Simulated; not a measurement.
# InHg: response to strain

InHg is deformed so: equal xx and yy strain of -1 %. What stress and forces result, by LAPW, PAW and all-electron datasets made for the crystal?

Method: DFT PBEsol, scalar-relativistic.

**1. The system as given**

The structure is trigonal, space group R-3m (No. 166). The conventional cell has a = 3.572 Å, b = 3.572 Å, c = 13.168 Å, α = 90.00°, β = 90.00°, γ = 120.00°. Around In (site symmetry -3m) lie 6 Hg at 3.01 Å. Hg (site symmetry -3m) is surrounded by 6 In at 3.01 Å.

As a file:

```cif
data_structure
_symmetry_space_group_name_H-M 'R-3m:H'
_symmetry_Int_Tables_number 166
_cell_length_a 3.5720
_cell_length_b 3.5720
_cell_length_c 13.1680
_cell_angle_alpha 90.000
_cell_angle_beta 90.000
_cell_angle_gamma 120.000
_cell_volume 145.50
loop_
_atom_site_label
_atom_site_type_symbol
_atom_site_symmetry_multiplicity
_atom_site_Wyckoff_symbol
_atom_site_fract_x
_atom_site_fract_y
_atom_site_fract_z
_atom_site_occupancy
In1 In 3 b 0.66667 0.33333 0.83333 1
Hg1 Hg 3 a 0.00000 0.00000 0.00000 1
```

The file gives the conventional cell by its symmetry; the runs use the cell typed in the input.

Atoms are numbered in the order of the input: In1, Hg2.

**2. The deformed structure**

Space group R-3m before, R-3m after.

**3. LAPW, all electrons**

input.yaml reads:

```yaml
crystal:
  lattice:
    - [1.7681415556, 1.0208370031, 4.38933]
    - [-1.7681415556, 1.0208370031, 4.38933]
    - [0.0, -2.0416740062, 4.38933]
  atoms:
    - { symbol: In, position: [0.5, 0.5, 0.5] }
    - { symbol: Hg, position: [0.0, 0.0, 0.0] }
kpoints:
  mp_grid: { grid: [11, 11, 11] }
  band_path:
    path:
      - [0.0, 0.0, 0.0]
      - [0.5, 0.5, 0.5]
      - [0.7972733865, 0.2027266135, 0.5]
      - [0.5, -0.2027266135, 0.2027266135]
      - [0.5, 0.0, 0.0]
      - [0.0, 0.0, 0.0]
      - [0.3513633067, -0.3513633067, 0.0]
      - [0.6486366932, 0.0, 0.3513633067]
      - [0.5, 0.0, 0.5]
    npoints: 5
scf:
  occupations: { method: fermi_dirac, width: 0.05 }
hamiltonian:
  xc: pbesol
  pseudopotentials: { kind: all_electron, lapw: { basis_error: 0.001 } }
output:
  forces: true
  stress: true
  eigenvalues: true
```

The run is started by

```console
$ dft run input.yaml --threads 1 --pin off --max-ram 3072MiB --backend cpu --events-out ev --progress --plain --runs-dir out
```

Output:

```text
LAPW: plane waves up to 7.658 Å⁻¹, error target 1.0e-3 eV per atom; small_component_spin mean_spin; In in spheres of 1.487 Å, 21 of its electrons in bands, Dirac shells []; Hg in spheres of 1.510 Å, 34 of its electrons in bands, Dirac shells []
Engine: dft
Pseudopotentials: kind: all_electron
Pseudopotential: In, LAPW, valence charge 21, Koelling and Harmon's equation, gaussian nucleus
Pseudopotential: Hg, LAPW, valence charge 34, Koelling and Harmon's equation, gaussian nucleus
Functional definition: PBEsol
  exchange = pbesol_x
  correlation = pbesol_c
Crystal: 2 atoms, lattice volume = 47.536 Å³
Basis set: ecut = 223.43099564608542 eV, 371 PW (Γ), FFT grids on a1−a3, a2−a3, a3, exchange–correlation at level 2
Bands: 33, of which v1, the nominal top of the filled ones, is band 28 counted from 1 (27 counted from 0)
Symmetry: 12 space group operations
Space group: R-3m (ITA 166), of the structure as read, at distance tolerance 3.6e-5 Å
k-points: 146 of 1331
Non-local potential: In, projectors of the file, none
Non-local potential: Hg, projectors of the file, none
Initial density: superposition of atomic densities (chi_scale 0.1, normalization cell, long waves kept (reshape's long-wave potential 0.00 eV rms))
Initial wavefunctions: plane waves of lowest kinetic energy (no species holds an atomic orbital)
Functional: x = pbesol(κ = 0.804, μ = 0.12345679012345678), c = pbesol(β = 0.046)
iter 1 solved again at ethr=2.63e-4 eV; its pass at ethr=1.00e-1 eV (dr2=1.45e-1 eV) is discarded
SCF iter   1: F=—  HF=-693658.249079 eV  |F-HF|=—  |Δ(HF+E_count)|=         —  Δρ=1.43e-2  dr2=1.45e-1  ethr=2.63e-4  ⟨swp⟩=2.9  Hψ=30313  notcnv=0
preconditioner: auto → LDOS  [metal: Δε(μ)=0.055 eV  Ē_g=14.992 eV  σ=0.050 eV  W_gap=0.27  n_scr=14 (ndim 8)  ℏωp=26.9 eV  f_vac=0.017  D(μ)=0.84/eV (n_scr^D=2)  β→1.0]
iter 2 solved again at ethr=2.98e-6 eV; its pass at ethr=2.63e-4 eV (dr2=1.64e-3 eV) is discarded
SCF iter   2: F=—  HF=-693658.224045 eV  |F-HF|=—  |Δ(HF+E_count)|=   2.50e-2  Δρ=2.25e-3  dr2=1.64e-3  ethr=2.98e-6  ⟨swp⟩=2.0  Hψ=25477  notcnv=0
SCF iter   3: F=—  HF=-693658.060120 eV  |F-HF|=—  |Δ(HF+E_count)|=   1.64e-1  Δρ=2.39e-3  dr2=3.26e-3  ethr=2.98e-6  ⟨swp⟩=3.0  Hψ=16442  notcnv=0
SCF iter   4: F=—  HF=-693658.052658 eV  |F-HF|=—  |Δ(HF+E_count)|=   7.46e-3  Δρ=8.00e-4  dr2=3.68e-4  ethr=2.98e-6  ⟨swp⟩=2.3  Hψ=13878  notcnv=0
SCF iter   5: F=—  HF=-693658.052485 eV  |F-HF|=—  |Δ(HF+E_count)|=   1.73e-4  Δρ=2.22e-4  dr2=2.55e-5  ethr=6.69e-7  ⟨swp⟩=2.0  Hψ=13816  notcnv=0
SCF iter   6: F=—  HF=-693658.052500 eV  |F-HF|=—  |Δ(HF+E_count)|=   1.51e-5  Δρ=3.62e-5  dr2=5.39e-7  ethr=4.64e-8  ⟨swp⟩=2.2  Hψ=13844  notcnv=0
SCF iter   7: F=—  HF=-693658.052498 eV  |F-HF|=—  |Δ(HF+E_count)|=   1.98e-6  Δρ=1.97e-5  dr2=1.39e-7  ethr=9.81e-10  ⟨swp⟩=2.3  Hψ=13866  notcnv=0
SCF iter   8: F=-693658.052498 eV  HF=-693658.052498 eV  |F-HF|=2.33e-9  |Δ(HF+E_count)|=   8.75e-8  Δρ=3.29e-6  dr2=4.27e-9  ethr=2.54e-10  ⟨swp⟩=2.4  Hψ=13884  notcnv=0
SCF 1 converged in 8 iterations: F = -693658.052498 eV  dr2 = 4.27e-9
NSCF: frozen V_eff on 41 k-points
SCF converged after 8 iterations
Free energy (F): -693658.052498 eV
Harris-Foulkes:  -693658.052498 eV  (|F-HF|=2.33e-9)
Internal energy: -693658.044428 eV  (E = F + TS)
E sigma→0 (E₀):  -693658.048463 eV
Entropy (-TS):   -0.008070 eV (-4.035 meV/atom)
Fermi energy:    16.524661 eV
--- Per-component energies (eV) ---
  E_band       = -1923.807572
  E_kinetic    = 778406.020535
  E_xc         = -14268.781381
  E_electrostatic = -1457795.283582  (all electrons and nuclei)
  E_smearing   = -0.008070  (= −TS)
  E_closure    = 0.000000  (closes the sum)
  E_atoms      = -693654.455012  (free atoms, spherical and without spin; not in F)
  Σ components = -693658.052498   (vs F -693658.052498, Δ=0.00e0)
  Basis errors (estimates in eV, not in F): energy 3.1e-4 per atom: plane waves 2.9e-4 (1.5e-4 summed), levels above the bands 7.9e-72, relativity 1.2e-8, radial functions 2.1e-5, core shells 6.7e-7; eigenvalues (radial functions only) 2.5e-6; not estimated: angular momenta, meshes, grids; target (lapw.basis_error) 1.0e-3; muffin-tin radii In 1.487 Å, Hg 1.510 Å
--- Forces (eV/Å), atoms counted from 1 ---
  atom   1  In    -0.00000000     0.00000000    -0.00000000
  atom   2  Hg     0.00000000    -0.00000000     0.00000000
  max |Σ_I F_I| component: 1.05e-30 eV/Å
--- Stress (GPa, compression-positive) ---
        1.554807       0.000000       0.000000
        0.000000       1.554807       0.000000
        0.000000       0.000000       1.074603
  P = ⅓ Tr σ = 1.3947 GPa (13.947 kbar)
--- Band table (eV; the first three rows and the last of 146) ---
  k-point 0: bands = ["-98.8432", "-98.8358", "-76.8380", "-76.8380", "-76.8373", "-76.8364", "-76.8331", "-76.8331", "-76.8299", "-57.3647", "-57.3647", "-57.3451", "-47.2550", "-47.2005", "-47.2005", "1.8680", "1.8926", "1.8926", "1.9903", "1.9903", "6.6165", "8.9074", "9.2874", "9.2874", "9.5297", "9.5297", "15.2744", "16.9053", "23.2197", "23.2197", "26.0729", "26.9463", "27.2812"]
  k-point 1: bands = ["-98.8431", "-98.8359", "-76.8380", "-76.8380", "-76.8373", "-76.8364", "-76.8331", "-76.8331", "-76.8299", "-57.3649", "-57.3647", "-57.3451", "-47.2549", "-47.2010", "-47.2006", "1.8762", "1.8926", "1.9075", "1.9831", "1.9912", "6.7673", "8.9471", "9.2625", "9.3297", "9.4629", "9.5086", "15.3296", "17.1390", "22.1055", "23.0365", "25.6369", "26.1180", "26.6906"]
  k-point 2: bands = ["-98.8430", "-98.8359", "-76.8380", "-76.8380", "-76.8373", "-76.8364", "-76.8331", "-76.8331", "-76.8299", "-57.3654", "-57.3649", "-57.3451", "-47.2548", "-47.2025", "-47.2010", "1.8697", "1.9205", "1.9447", "1.9642", "1.9968", "7.2086", "9.0072", "9.2394", "9.3188", "9.4285", "9.4691", "15.4367", "17.7989", "20.0458", "22.6333", "24.1343", "25.0667", "25.6343"]
  k-point 145: bands = ["-98.8427", "-98.8363", "-76.8380", "-76.8380", "-76.8373", "-76.8364", "-76.8331", "-76.8331", "-76.8299", "-57.3649", "-57.3647", "-57.3451", "-47.2551", "-47.2011", "-47.2006", "1.8996", "1.9148", "1.9252", "2.0026", "2.0145", "8.6345", "8.7204", "9.2221", "9.2366", "9.4592", "9.5488", "9.7368", "22.3035", "23.3652", "24.5465", "26.3856", "26.6401", "26.8999"]
```

Run time: 51 s. Hardware: 1 thread of Arm Neoverse V2, shared host; peak memory 0.66 GiB.

In short: pressure 1.39 GPa; no gap.

[end of part 1 of 2]
